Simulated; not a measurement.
# C2H8AlNO: a spread of methods and bases

Aim: run C2H8AlNO under a spread of inputs, and see what each costs and gives.

Computed with an electronic-structure code, Gaussian basis. Level: the settings change from run to run.

### 1 The relaxed structure

The structure was relaxed beforehand with PBE0-D4 in a triple-zeta def2 set.

SMILES `C[N](C)[AlH][OH]`, 13 atoms, charge 0, spin multiplicity 1.

Atoms are counted from 1 here; the program's logs count them from 0.

Bond lengths: C1–N2 1.443 Å, C1–H6 1.100 Å, C1–H7 1.093 Å, C1–H8 1.100 Å, N2–C3 1.440 Å, N2–Al4 1.773 Å, C3–H9 1.100 Å, C3–H10 1.093 Å, C3–H11 1.100 Å, Al4–O5 1.695 Å, Al4–H12 1.573 Å, O5–H13 0.954 Å. Angles: N2–C1–H6 111.7°, N2–C1–H7 110.8°, N2–C1–H8 111.7°, H6–C1–H7 107.6°, H6–C1–H8 107.2°, H7–C1–H8 107.6°, C1–N2–C3 112.4°, C1–N2–Al4 122.2°, C3–N2–Al4 125.5°, N2–C3–H9 111.7°, N2–C3–H10 111.1°, N2–C3–H11 111.8°, H9–C3–H10 107.5°, H9–C3–H11 107.1°, H10–C3–H11 107.5°, N2–Al4–O5 122.2°, N2–Al4–H12 119.4°, O5–Al4–H12 118.4° and more.

### 2 RPBE/aug-pcseg-2

Options: charge +1, multiplicity 2, restricted open-shell orbitals, a point charge of 1.00 e beside it, the search for lower states set to full.

Contents of in.yaml:

```yaml
crystal:
  periodic: [false, false, false]
  atoms:
    - {symbol: C, position_ang: [0.131520, 0.369117, -1.598667]}
    - {symbol: N, position_ang: [0.009630, 0.051900, -0.196473]}
    - {symbol: C, position_ang: [-0.999308, 0.843588, 0.459039]}
    - {symbol: Al, position_ang: [1.014547, -1.183360, 0.582543]}
    - {symbol: O, position_ang: [0.869079, -1.559024, 2.229456]}
    - {symbol: H, position_ang: [0.403773, 1.423124, -1.754891]}
    - {symbol: H, position_ang: [0.903393, -0.245786, -2.069343]}
    - {symbol: H, position_ang: [-0.810185, 0.193090, -2.138744]}
    - {symbol: H, position_ang: [-0.778997, 1.919244, 0.394485]}
    - {symbol: H, position_ang: [-1.072776, 0.586654, 1.518976]}
    - {symbol: H, position_ang: [-1.992499, 0.689782, 0.012211]}
    - {symbol: H, position_ang: [2.079584, -1.964721, -0.271537]}
    - {symbol: H, position_ang: [0.262739, -1.158310, 2.847744]}
basis:
  gaussian: {orbitals: aug-pcseg-2, point_charges: [{charge: 1.00, position_ang: [5.824, -0.050, 0.329]}]}
total_charge: 1
magnetization: {spin_polarized: false, initial_magnetization: 1}
hamiltonian: {xc: {name: RPBE}}
scf: {lower_state_search: full}
```

Command:

```sh
$ dft run in.yaml --threads 4 --pin off --events-out ev --progress --plain --max-ram 10444MiB
```

The log of the run:

```text
Functional definition: RPBE
  name "RPBE"
  cite "Hammer, Hansen & Nørskov, Phys. Rev. B 59, 7413 (1999) doi:10.1103/PhysRevB.59.7413"
  cite "Perdew, Burke & Ernzerhof, Phys. Rev. Lett. 77, 3865 (1996) doi:10.1103/PhysRevLett.77.3865"
  parameter kappa = 0.804
  parameter beta = 0.06672455060314922
  exchange = rpbe_x(kappa = kappa, mu = beta*pi^2/3)
  correlation = pbe_c(beta = beta)
1591 factors; their error is unknown
mean field evaluation 1: about -12288.7330 eV, gradient 1.4e2 eV
mean field evaluation 2: about -11900.1982 eV, gradient 3.2e2 eV
mean field evaluation 4: about -12320.1787 eV, gradient 6.4e1 eV
mean field evaluation 8: about -12331.9090 eV, gradient 4.5e0 eV
mean field evaluation 16: about -12331.9117 eV, gradient 4.4e-2 eV
mean field evaluation 32: about -12325.4182 eV, gradient 2.9e1 eV
mean field evaluation 64: about -12299.1603 eV, gradient 1.1e2 eV
mean field evaluation 96: about -12101.4320 eV, gradient 1.4e2 eV
mean field evaluation 128: about -12331.9117 eV, gradient 5.0e-5 eV
mean field evaluation 160: about -12331.8871 eV, gradient 5.7e0 eV
mean field evaluation 192: about -12331.9116 eV, gradient 9.2e-2 eV
mean field evaluation 224: about -12121.0376 eV, gradient 1.9e2 eV
mean field -12331.91167406 eV, -453.1893951519 hartree, gradient 5.0e-5 eV, S^2 0.750000; 9 other end points of the search recorded, 0 dependent functions left out
reference -12331.91173267 eV, -453.1893973055 hartree; 24, 23 occupied and 394, 395 virtual orbitals, 1591 factors
Total energy: -12331.91173267 eV, -453.1893973055 hartree
```

Wall time 68 s (4 threads of Arm Neoverse V1, shared host); peak memory 2.4 GiB.

### 3 RPA/def2-TZVPP

This run has atoms shaken by 0.03 Å, the search for lower states set to off.

Contents of in.yaml:

```yaml
crystal:
  periodic: [false, false, false]
  atoms:
    - {symbol: C, position_ang: [0.121709, 0.419318, -1.580680]}
    - {symbol: N, position_ang: [0.001670, 0.077119, -0.215927]}
    - {symbol: C, position_ang: [-1.011811, 0.857403, 0.501001]}
    - {symbol: Al, position_ang: [0.996877, -1.184943, 0.591247]}
    - {symbol: O, position_ang: [0.876451, -1.528081, 2.227758]}
    - {symbol: H, position_ang: [0.457096, 1.346125, -1.742568]}
    - {symbol: H, position_ang: [0.832140, -0.240887, -2.062710]}
    - {symbol: H, position_ang: [-0.832180, 0.223434, -2.117108]}
    - {symbol: H, position_ang: [-0.767276, 1.925741, 0.453666]}
    - {symbol: H, position_ang: [-1.093905, 0.644156, 1.516946]}
    - {symbol: H, position_ang: [-1.947072, 0.728996, -0.052265]}
    - {symbol: H, position_ang: [2.106679, -1.964174, -0.316062]}
    - {symbol: H, position_ang: [0.222900, -1.173328, 2.883847]}
basis:
  gaussian: {orbitals: def2-TZVPP}
hamiltonian: {xc: {name: HF}}
correlation: {method: rpa}
scf: {lower_state_search: off}
```

Launched as before.

The log of the run, shortened:

```text
Functional definition: HF
  name "HF"
  cite "Fock, Z. Phys. 61, 126 (1930) doi:10.1007/BF01340294"
  parent pbe
[...]
1639 factors; integrals over basis functions are off by at most 1.1e-3 eV
[...]
mean field -12293.51420401 eV, -451.7783141540 hartree, gradient 2.2e-6 eV, S^2 0.000000; 0 other end points of the search recorded, 0 dependent functions left out
9 core orbitals not correlated: weight in the atoms' cores, before any rotation towards them, 1.000 or more for the frozen orbitals, at most 0.000 for the correlated occupied ones
reference -12293.51420401 eV, -451.7783141540 hartree; 15, 15 occupied and 254, 254 virtual orbitals, 1639 factors
Total energy: -12322.69856257 eV, -452.8508195493 hartree
Checks for a lower state left out: stability, starts, cluster_reference, orbital_swaps, neighbouring_geometries, increment
```

Run time: 4.8 s. Hardware: 4 threads of Arm Neoverse V1, shared host; peak memory 0.72 GiB.

### 4 HSE06/def2-mTZVPP

This run has D3(BJ) dispersion, high accuracy, the search for lower states set to off.

Contents of in.yaml:

```yaml
crystal:
  periodic: [false, false, false]
  atoms:
    - {symbol: C, position_ang: [0.131520, 0.369117, -1.598667]}
    - {symbol: N, position_ang: [0.009630, 0.051900, -0.196473]}
    - {symbol: C, position_ang: [-0.999308, 0.843588, 0.459039]}
    - {symbol: Al, position_ang: [1.014547, -1.183360, 0.582543]}
    - {symbol: O, position_ang: [0.869079, -1.559024, 2.229456]}
    - {symbol: H, position_ang: [0.403773, 1.423124, -1.754891]}
    - {symbol: H, position_ang: [0.903393, -0.245786, -2.069343]}
    - {symbol: H, position_ang: [-0.810185, 0.193090, -2.138744]}
    - {symbol: H, position_ang: [-0.778997, 1.919244, 0.394485]}
    - {symbol: H, position_ang: [-1.072776, 0.586654, 1.518976]}
    - {symbol: H, position_ang: [-1.992499, 0.689782, 0.012211]}
    - {symbol: H, position_ang: [2.079584, -1.964721, -0.271537]}
    - {symbol: H, position_ang: [0.262739, -1.158310, 2.847744]}
basis:
  gaussian: {orbitals: def2-mTZVPP}
hamiltonian: {xc: {name: HSE06}, dispersion: d3bj}
accuracy: high
scf: {lower_state_search: off}
```

The command is unchanged.

The log of the run, shortened:

```text
Functional definition: HSE06
  name "HSE06"
  cite "Heyd, Scuseria & Ernzerhof, J. Chem. Phys. 118, 8207 (2003) doi:10.1063/1.1564060"
  cite "Krukau, Vydrov, Izmaylov & Scuseria, J. Chem. Phys. 125, 224106 (2006) doi:10.1063/1.2404663"
  cite "Heyd & Scuseria, J. Chem. Phys. 120, 7274 (2004) doi:10.1063/1.1668634"
  cite "Ernzerhof & Perdew, J. Chem. Phys. 109, 3313 (1998) doi:10.1063/1.476928"
  cite "Perdew, Burke & Ernzerhof, Phys. Rev. Lett. 77, 3865 (1996) doi:10.1103/PhysRevLett.77.3865"
  parent pbe
[...]
  # The whole range is PBE's own exchange, as in plane waves. The composition of these papers is wPBEh.
[...]
3264 factors; integrals over basis functions are off by at most 1.7e-8 eV
121 factors; integrals over basis functions are off by at most 2.1e-9 eV
[...]
mean field -12332.26664567 eV, -453.2024401179 hartree, gradient 1.6e-8 eV, S^2 0.000000; 0 other end points of the search recorded, 0 dependent functions left out
reference -12332.26664997 eV, -453.2024402759 hartree; 24, 24 occupied and 124, 124 virtual orbitals, 3264 factors
Total energy: -12332.43416479 eV, -453.2085963317 hartree
Checks for a lower state left out: stability, starts, cluster_reference, orbital_swaps, neighbouring_geometries, increment
```

Run time: 5 s. Hardware: 4 threads of Arm Neoverse V1, shared host; peak memory 0.65 GiB.

### 5 RPBE/6-31++G**

Set apart from the defaults: atoms shaken by 0.03 Å, finite nuclei, D4 dispersion.

Contents of in.yaml:

```yaml
crystal:
  periodic: [false, false, false]
  atoms:
    - {symbol: C, position_ang: [0.101383, 0.370825, -1.603222]}
    - {symbol: N, position_ang: [0.005860, 0.005468, -0.184808]}
    - {symbol: C, position_ang: [-1.065226, 0.870915, 0.461980]}
    - {symbol: Al, position_ang: [1.020195, -1.185123, 0.499670]}
    - {symbol: O, position_ang: [0.908451, -1.557823, 2.280286]}
    - {symbol: H, position_ang: [0.409187, 1.418936, -1.712336]}
    - {symbol: H, position_ang: [0.963284, -0.239190, -2.066907]}
    - {symbol: H, position_ang: [-0.800397, 0.215187, -2.120348]}
    - {symbol: H, position_ang: [-0.775625, 1.880744, 0.396090]}
    - {symbol: H, position_ang: [-1.060748, 0.575582, 1.510055]}
    - {symbol: H, position_ang: [-2.007076, 0.665078, 0.045989]}
    - {symbol: H, position_ang: [2.158047, -1.964100, -0.290822]}
    - {symbol: H, position_ang: [0.241771, -1.205167, 2.905032]}
basis:
  gaussian: {orbitals: "6-31++G**", nuclear_model: gaussian}
hamiltonian: {xc: {name: RPBE}, dispersion: d4}
output: {forces: true}
```

The command is unchanged.

The log of the run, shortened:

```text
Functional definition: RPBE
  name "RPBE"
  cite "Hammer, Hansen & Nørskov, Phys. Rev. B 59, 7413 (1999) doi:10.1103/PhysRevB.59.7413"
  cite "Perdew, Burke & Ernzerhof, Phys. Rev. Lett. 77, 3865 (1996) doi:10.1103/PhysRevLett.77.3865"
[...]
1471 factors; their error is unknown
[...]
mean field -12339.15695582 eV, -453.4556543454 hartree, gradient 3.7e-5 eV, S^2 0.000000; 0 other end points of the search recorded, 0 dependent functions left out
[...]
reference -12339.15705309 eV, -453.4556579201 hartree; 24, 24 occupied and 123, 123 virtual orbitals, 1471 factors
Total energy: -12340.05419052 eV, -453.4886271124 hartree
Atom 0 at     0.101383     0.370825    -1.603222 Å, force     3.144537    -0.687690     0.555593 eV/Å
Atom 1 at     0.005860     0.005468    -0.184808 Å, force    -2.498955     2.589334    -1.094161 eV/Å
[...]
Atom 3 at     1.020195    -1.185123     0.499670 Å, force     1.269287    -1.892733     2.763018 eV/Å
Atom 4 at     0.908451    -1.557823     2.280286 Å, force    -0.126131     0.275327    -0.972649 eV/Å
Atom 5 at     0.409187     1.418936    -1.712336 Å, force    -0.030246     0.403297    -0.075460 eV/Å
Atom 6 at     0.963284    -0.239190    -2.066907 Å, force    -1.162045     0.585490     0.219427 eV/Å
Atom 7 at    -0.800397     0.215187    -2.120348 Å, force    -1.624902    -0.411374    -1.068767 eV/Å
Atom 8 at    -0.775625     1.880744     0.396090 Å, force     0.264165     1.847565    -0.244376 eV/Å
Atom 9 at    -1.060748     0.575582     1.510055 Å, force    -0.304796     0.098556     0.534027 eV/Å
Atom 10 at    -2.007076     0.665078     0.045989 Å, force    -1.755486    -0.181566    -0.864563 eV/Å
Atom 11 at     2.158047    -1.964100    -0.290822 Å, force    -0.095788     0.050962    -0.042067 eV/Å
Atom 12 at     0.241771    -1.205167     2.905032 Å, force     0.305655    -0.099995    -0.479183 eV/Å
Dipole moment:    -0.422597     0.414650    -0.229017 e Å
```

Run time: 2.1 s. Hardware: 4 threads of Arm Neoverse V1, shared host.

Largest force 3.761 eV/Å, dipole 3.05 D.

### 6 CAM-B3LYP/STO-3G

Set apart from the defaults: D3(BJ) with three-body dispersion.

Contents of in.yaml:

```yaml
crystal:
  periodic: [false, false, false]
  atoms:
    - {symbol: C, position_ang: [0.131520, 0.369117, -1.598667]}
    - {symbol: N, position_ang: [0.009630, 0.051900, -0.196473]}
    - {symbol: C, position_ang: [-0.999308, 0.843588, 0.459039]}
    - {symbol: Al, position_ang: [1.014547, -1.183360, 0.582543]}
    - {symbol: O, position_ang: [0.869079, -1.559024, 2.229456]}
    - {symbol: H, position_ang: [0.403773, 1.423124, -1.754891]}
    - {symbol: H, position_ang: [0.903393, -0.245786, -2.069343]}
    - {symbol: H, position_ang: [-0.810185, 0.193090, -2.138744]}
    - {symbol: H, position_ang: [-0.778997, 1.919244, 0.394485]}
    - {symbol: H, position_ang: [-1.072776, 0.586654, 1.518976]}
    - {symbol: H, position_ang: [-1.992499, 0.689782, 0.012211]}
    - {symbol: H, position_ang: [2.079584, -1.964721, -0.271537]}
    - {symbol: H, position_ang: [0.262739, -1.158310, 2.847744]}
basis:
  gaussian: {orbitals: STO-3G}
hamiltonian: {xc: {name: CAM-B3LYP}, dispersion: d3bjatm}
output: {forces: true}
```

The command is unchanged.

The log of the run, shortened:

```text
Functional definition: CAM-B3LYP
  name "CAM-B3LYP"
  cite "Yanai, Tew & Handy, Chem. Phys. Lett. 393, 51 (2004) doi:10.1016/j.cplett.2004.06.011"
  cite "Iikura, Tsuneda, Yanai & Hirao, J. Chem. Phys. 115, 3540 (2001) doi:10.1063/1.1383587"
  cite "Becke, Phys. Rev. A 38, 3098 (1988) doi:10.1103/PhysRevA.38.3098"
  cite "Lee, Yang & Parr, Phys. Rev. B 37, 785 (1988) doi:10.1103/PhysRevB.37.785"
  cite "Vosko, Wilk & Nusair, Can. J. Phys. 58, 1200 (1980) doi:10.1139/p80-159"
[...]
  # Exact exchange under (alpha + beta erf(omega r))/r, Becke's under what is left of 1/r.
[...]
489 factors; integrals over basis functions are off by at most 3.2e-5 eV
205 factors; integrals over basis functions are off by at most 2.7e-6 eV
[...]
mean field -12182.42783975 eV, -447.6959655646 hartree, gradient 1.1e-5 eV, S^2 0.000000; 0 other end points of the search recorded, 0 dependent functions left out
[...]
Atom 3 at     1.014547    -1.183360     0.582543 Å, force     0.371045    -0.366222    -0.014801 eV/Å
Atom 4 at     0.869079    -1.559024     2.229456 Å, force     2.710680    -1.782796    -2.792576 eV/Å
Atom 5 at     0.403773     1.423124    -1.754891 Å, force     0.052203     0.325489    -0.177905 eV/Å
Atom 6 at     0.903393    -0.245786    -2.069343 Å, force     0.227226    -0.186596    -0.120643 eV/Å
Atom 7 at    -0.810185     0.193090    -2.138744 Å, force    -0.253949     0.014926    -0.274403 eV/Å
Atom 8 at    -0.778997     1.919244     0.394485 Å, force    -0.052743     0.372737     0.021715 eV/Å
Atom 9 at    -1.072776     0.586654     1.518976 Å, force    -0.001600    -0.105095     0.340204 eV/Å
Atom 10 at    -1.992499     0.689782     0.012211 Å, force    -0.364896     0.055844    -0.076917 eV/Å
Atom 11 at     2.079584    -1.964721    -0.271537 Å, force    -1.241846     0.904453     1.019388 eV/Å
Atom 12 at     0.262739    -1.158310     2.847744 Å, force    -2.291687     1.817926     1.379018 eV/Å
Dipole moment:    -0.172425     0.152002     0.056908 e Å
```

Wall time 0.8 s (4 threads of Arm Neoverse V1, shared host).

Largest force 4.281 eV/Å, dipole 1.14 D.

[end of part 1 of 2]
